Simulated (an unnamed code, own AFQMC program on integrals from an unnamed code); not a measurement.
# SiHCl3+ (doublet): quantum Monte Carlo beside coupled cluster as a vertical ion, def2-TZVP

Aim: compute SiHCl3+ (doublet) with auxiliary-field quantum Monte Carlo on the same integrals as coupled cluster, and set the energies side by side.

Program: unnamed code, Gaussian basis, and an in-house AFQMC program on its integrals; all values are calculated. Level of theory: def2-TZVP, frozen cores. These are calculated values, not measurements.

The runs, in order: PBE (unrestricted); CCSD(T) on UHF; r2SCAN (unrestricted); CCSD(T) on UHF; PBE0 (unrestricted); B3LYP (unrestricted); wB97M-V (unrestricted); B2PLYP (unrestricted); CCSD(T) on UHF; Phaseless AFQMC, CISD trial on UHF.

2 further runs of the same task are left out: 2 that didn't finish.

### Step 1. The geometry

The geometry is that of the parent species, a PBE0/def2-SVP stationary point (not a proven minimum); the ion is not relaxed.

5 atoms, charge 1, spin multiplicity 2.

Atoms are counted from 1 here; the program's logs count them from 0.

Bond lengths: Cl1–Si2 2.045 Å, Si2–Cl3 2.045 Å, Si2–Cl4 2.045 Å, Si2–H5 1.476 Å. Angles: Cl1–Si2–Cl3 109.3°, Cl1–Si2–Cl4 109.3°, Cl1–Si2–H5 109.7°, Cl3–Si2–Cl4 109.3°, Cl3–Si2–H5 109.6°, Cl4–Si2–H5 109.7°.

### Step 2. PBE (unrestricted)

in.yaml reads:

```yaml
crystal:
  periodic: [false, false, false]
  atoms:
    - {symbol: Cl, position_ang: [1.703447, -0.574580, 0.895709]}
    - {symbol: Si, position_ang: [-0.085494, -0.013453, 0.079361]}
    - {symbol: Cl, position_ang: [0.019758, 1.945918, -0.496119]}
    - {symbol: Cl, position_ang: [-0.477134, -1.177439, -1.555676]}
    - {symbol: H, position_ang: [-1.160577, -0.180445, 1.076724]}
basis:
  gaussian: {orbitals: def2-TZVP}
total_charge: 1
magnetization: {spin_polarized: true, initial_magnetization: 1}
hamiltonian: {xc: {name: PBE}}
output: {orbitals: {seedname: orbitals}}
```

Run with:

```
$ dft run in.yaml --threads 1 --pin off --events-out ev --progress --plain --max-ram 5632MiB --backend cpu
```

What it wrote:

```text
Functional definition: PBE
  name "PBE"
  cite "Perdew, Burke & Ernzerhof, Phys. Rev. Lett. 77, 3865 (1996) doi:10.1103/PhysRevLett.77.3865"
  parent pbe
  parameter kappa = 0.804
  parameter beta = 0.06672455060314922
  exchange = pbe_x(kappa = kappa, mu = beta*pi^2/3)
  correlation = pbe_c(beta = beta)
1064 factors; their error is unknown
mean field evaluation 1: about -45435.0031 eV, gradient 2.1e1 eV
mean field evaluation 2: about -45432.6040 eV, gradient 2.8e1 eV
mean field evaluation 4: about -45437.1831 eV, gradient 2.4e0 eV
mean field evaluation 8: about -45437.2182 eV, gradient 8.6e-1 eV
mean field evaluation 16: about -45437.2137 eV, gradient 7.6e-3 eV
mean field evaluation 32: about -45437.2137 eV, gradient 1.3e-5 eV
mean field evaluation 64: about -45437.1074 eV, gradient 1.5e0 eV
mean field evaluation 96: about -45437.2133 eV, gradient 4.6e-2 eV
mean field -45437.21366577 eV, -1669.7868037674 hartree, gradient 4.3e-6 eV, S^2 0.752223; 10 other end points of the search recorded, 0 dependent functions left out
reference -45437.21370019 eV, -1669.7868050323 hartree; 33, 32 occupied and 121, 122 virtual orbitals, 1064 factors
Total energy: -45437.21370019 eV, -1669.7868050323 hartree
```

It took 35 s on 1 thread of AMD EPYC 7R13 (Zen 3), shared host; peak memory 3.7 GiB.

From the report: ⟨S²⟩ of the determinant 0.752 (pure doublet: 0.75).

### Step 3. CCSD(T) on UHF

in.yaml, as its differences from that of step 2:

```diff
@@ -12,3 +12,2 @@
 magnetization: {spin_polarized: true, initial_magnetization: 1}
-hamiltonian: {xc: {name: PBE}}
-output: {orbitals: {seedname: orbitals}}
+correlation: {method: ccsd_t, electrons: outside_noble_gas, hamiltonian_folder: ham}
```

Run with:

```
$ dft run in.yaml --threads 1 --pin off --events-out ev --progress --plain --max-ram 16896MiB --backend cuda --devices 0, --max-vram 18GiB
```

What it wrote, cut to the lines that bear on the results:

```text
Functional definition: HF
  name "HF"
  cite "Fock, Z. Phys. 61, 126 (1930) doi:10.1007/BF01340294"
  parent pbe
[...]
915 factors; integrals over basis functions are off by at most 8.1e-4 eV
[...]
mean field -45383.34650259 eV, -1667.8072220332 hartree, gradient 1.6e-6 eV, S^2 0.762791; 24 other end points of the search recorded, 0 dependent functions left out
determinant -45383.34650259 eV, -1667.8072220332 hartree, with singles and doubles -45402.32490637 eV, -1668.5046655080 hartree
determinant -45383.34594957 eV, -1667.8072017101 hartree, with singles and doubles -45402.32428502 eV, -1668.5046426736 hartree
determinant -45383.32187788 eV, -1667.8063170915 hartree, with singles and doubles -45402.23114661 eV, -1668.5012199002 hartree
determinant -45383.04602300 eV, -1667.7961796120 hartree, with singles and doubles -45402.38307942 eV, -1668.5068033280 hartree
[...]
determinant -45382.58709211 eV, -1667.7793142126 hartree, with singles and doubles -45402.10131461 eV, -1668.4964486624 hartree
determinant -45382.57233964 eV, -1667.7787720693 hartree, with singles and doubles -45402.09506923 eV, -1668.4962191487 hartree
determinant -45382.53679351 eV, -1667.7774657733 hartree, with singles and doubles -45401.98739169 eV, -1668.4922620723 hartree
20 core orbitals not correlated: weight in the atoms' cores, before any rotation towards them, 1.000 or more for the frozen orbitals, at most 0.000 for the correlated occupied ones
reference -45382.81989666 eV, -1667.7878696219 hartree; 13, 12 occupied and 121, 122 virtual orbitals, 915 factors
second order -18.09911315 eV of doubles, -0.00000000 eV of singles
cycle   1  -18.83976019 eV  change    -2.0e0 eV  update   9.5e-2
[...]
cycle  11  -19.54414713 eV  change   -1.3e-5 eV  update   1.7e-5
perturbative correction -1.01621360 eV, -0.0373451609 hartree
WARN: these amplitudes may be one of several solutions (largest doubles amplitude 0.04, level shift 2.50 eV)
Total energy: -45403.38025738 eV, -1668.5434489422 hartree
```

Run time: 38 s. Hardware: 1 × NVIDIA H100 80GB HBM3 with 1 thread of AMD EPYC 7R13 (Zen 3), shared host; peak host memory 3.7 GiB.

From the report: ⟨S²⟩ of the determinant 0.794 (pure doublet: 0.75); correlation -20.5604 eV; T1 0.014; largest double amplitude 0.04. The report flags that the cluster equations may have other roots.

This run also writes the integrals to the folder ham.

### Step 4. r2SCAN (unrestricted)

in.yaml, as its differences from that of step 3:

```diff
@@ -12,2 +12,2 @@
 magnetization: {spin_polarized: true, initial_magnetization: 1}
-correlation: {method: ccsd_t, electrons: outside_noble_gas, hamiltonian_folder: ham}
+hamiltonian: {xc: {name: r2SCAN}}
```

Run with:

```
$ dft run in.yaml --threads 1 --pin off --events-out ev --progress --plain --max-ram 5632MiB --backend cpu
```

What it wrote, cut to the lines that bear on the results:

```text
Functional definition: r2SCAN
  name "r2SCAN"
  cite "Furness, Kaplan, Ning, Perdew & Sun, J. Phys. Chem. Lett. 11, 8208 (2020) doi:10.1021/acs.jpclett.0c02405"
  cite "Furness, Kaplan, Ning, Perdew & Sun, J. Phys. Chem. Lett. 11, 9248 (2020) doi:10.1021/acs.jpclett.0c03077"
  parent r2scan
[...]
1064 factors; their error is unknown
[...]
mean field -45453.25830955 eV, -1670.3764335508 hartree, gradient 8.8e-6 eV, S^2 0.754411; 10 other end points of the search recorded, 0 dependent functions left out
reference -45453.25831995 eV, -1670.3764339331 hartree; 33, 32 occupied and 121, 122 virtual orbitals, 1064 factors
Total energy: -45453.25831995 eV, -1670.3764339331 hartree
```

Wall time 46 s (1 thread of AMD EPYC 7R13 (Zen 3), shared host); peak memory 3.7 GiB.

From the report: ⟨S²⟩ of the determinant 0.754 (pure doublet: 0.75).

### Step 5. CCSD(T) on UHF

in.yaml, as its differences from that of step 4:

```diff
@@ -9,5 +9,5 @@
 basis:
-  gaussian: {orbitals: def2-TZVP}
+  gaussian: {orbitals: def2-TZVPP}
 total_charge: 1
 magnetization: {spin_polarized: true, initial_magnetization: 1}
-hamiltonian: {xc: {name: r2SCAN}}
+correlation: {method: ccsd_t, electrons: outside_noble_gas}
```

Run with:

```
$ dft run in.yaml --threads 1 --pin off --events-out ev --progress --plain --max-ram 16896MiB --backend cuda --devices 0, --max-vram 18GiB
```

What it wrote, cut to the lines that bear on the results:

```text
Functional definition: HF
  name "HF"
  cite "Fock, Z. Phys. 61, 126 (1930) doi:10.1007/BF01340294"
  parent pbe
[...]
1074 factors; integrals over basis functions are off by at most 7.4e-4 eV
[...]
mean field -45383.36436287 eV, -1667.8078783862 hartree, gradient 2.4e-6 eV, S^2 0.762752; 24 other end points of the search recorded, 0 dependent functions left out
determinant -45383.36436287 eV, -1667.8078783862 hartree, with singles and doubles -45402.67673210 eV, -1668.5175948652 hartree
determinant -45383.36381168 eV, -1667.8078581305 hartree, with singles and doubles -45402.67548608 eV, -1668.5175490748 hartree
determinant -45383.33909212 eV, -1667.8069497032 hartree, with singles and doubles -45402.58000776 eV, -1668.5140403109 hartree
determinant -45383.06297375 eV, -1667.7968025402 hartree, with singles and doubles -45402.73325495 eV, -1668.5196720414 hartree
[...]
determinant -45382.60209607 eV, -1667.7798655982 hartree, with singles and doubles -45402.42053097 eV, -1668.5081796471 hartree
determinant -45382.58775965 eV, -1667.7793387445 hartree, with singles and doubles -45402.41290340 eV, -1668.5078993390 hartree
determinant -45382.55294612 eV, -1667.7780593707 hartree, with singles and doubles -45402.32546182 eV, -1668.5046859204 hartree
20 core orbitals not correlated: weight in the atoms' cores, before any rotation towards them, 1.000 or more for the frozen orbitals, at most 0.000 for the correlated occupied ones
reference -45382.83634752 eV, -1667.7884741800 hartree; 13, 12 occupied and 149, 150 virtual orbitals, 1074 factors
second order -18.48918397 eV of doubles, -0.00000000 eV of singles
cycle   1  -19.16756425 eV  change    -1.9e0 eV  update   9.5e-2
[...]
cycle  11  -19.86567253 eV  change   -1.0e-5 eV  update   1.7e-5
perturbative correction -1.03140376 eV, -0.0379033890 hartree
WARN: these amplitudes may be one of several solutions (largest doubles amplitude 0.04, level shift 2.50 eV)
Total energy: -45403.73342381 eV, -1668.5564275690 hartree
```

Run time: 47 s. Hardware: 1 × NVIDIA H100 80GB HBM3 with 1 thread of AMD EPYC 7R13 (Zen 3), shared host; peak host memory 3.7 GiB.

From the report: ⟨S²⟩ of the determinant 0.794 (pure doublet: 0.75); correlation -20.8971 eV; T1 0.014; largest double amplitude 0.04. The report flags that the cluster equations may have other roots.

### Step 6. PBE0 (unrestricted)

in.yaml, as its differences from that of step 5:

```diff
@@ -9,5 +9,6 @@
 basis:
-  gaussian: {orbitals: def2-TZVPP}
+  gaussian: {orbitals: def2-TZVP}
 total_charge: 1
 magnetization: {spin_polarized: true, initial_magnetization: 1}
-correlation: {method: ccsd_t, electrons: outside_noble_gas}
+hamiltonian: {xc: {name: PBE0}}
+output: {orbitals: {seedname: orbitals}}
```

Run with:

```
$ dft run in.yaml --threads 1 --pin off --events-out ev --progress --plain --max-ram 5632MiB --backend cpu
```

What it wrote:

```text
Functional definition: PBE0
  name "PBE0"
  cite "Adamo & Barone, J. Chem. Phys. 110, 6158 (1999) doi:10.1063/1.478522"
  cite "Perdew, Burke & Ernzerhof, Phys. Rev. Lett. 77, 3865 (1996) doi:10.1103/PhysRevLett.77.3865"
  parent pbe
  parameter a = 0.25
  parameter kappa = 0.804
  parameter beta = 0.06672455060314922
  exchange = (1 - a)*pbe_x(kappa = kappa, mu = beta*pi^2/3) + a*exact_x
  correlation = pbe_c(beta = beta)
1116 factors; their error is unknown
mean field evaluation 1: about -45439.3438 eV, gradient 1.5e1 eV
mean field evaluation 2: about -45439.8315 eV, gradient 1.2e1 eV
mean field evaluation 4: about -45440.3343 eV, gradient 9.1e-1 eV
mean field evaluation 8: about -45440.3393 eV, gradient 3.7e-2 eV
mean field evaluation 16: about -45440.4843 eV, gradient 2.6e-4 eV
mean field evaluation 32: about -45440.4716 eV, gradient 1.1e0 eV
mean field -45440.48433918 eV, -1669.9069987983 hartree, gradient 5.7e-6 eV, S^2 0.756951; 7 other end points of the search recorded, 0 dependent functions left out
reference -45440.48436469 eV, -1669.9069997357 hartree; 33, 32 occupied and 121, 122 virtual orbitals, 1116 factors
Total energy: -45440.48436469 eV, -1669.9069997357 hartree
```

Wall time 31 s (1 thread of AMD EPYC 7R13 (Zen 3), shared host); peak memory 3.7 GiB.

From the report: ⟨S²⟩ of the determinant 0.757 (pure doublet: 0.75).

[end of part 1 of 2]
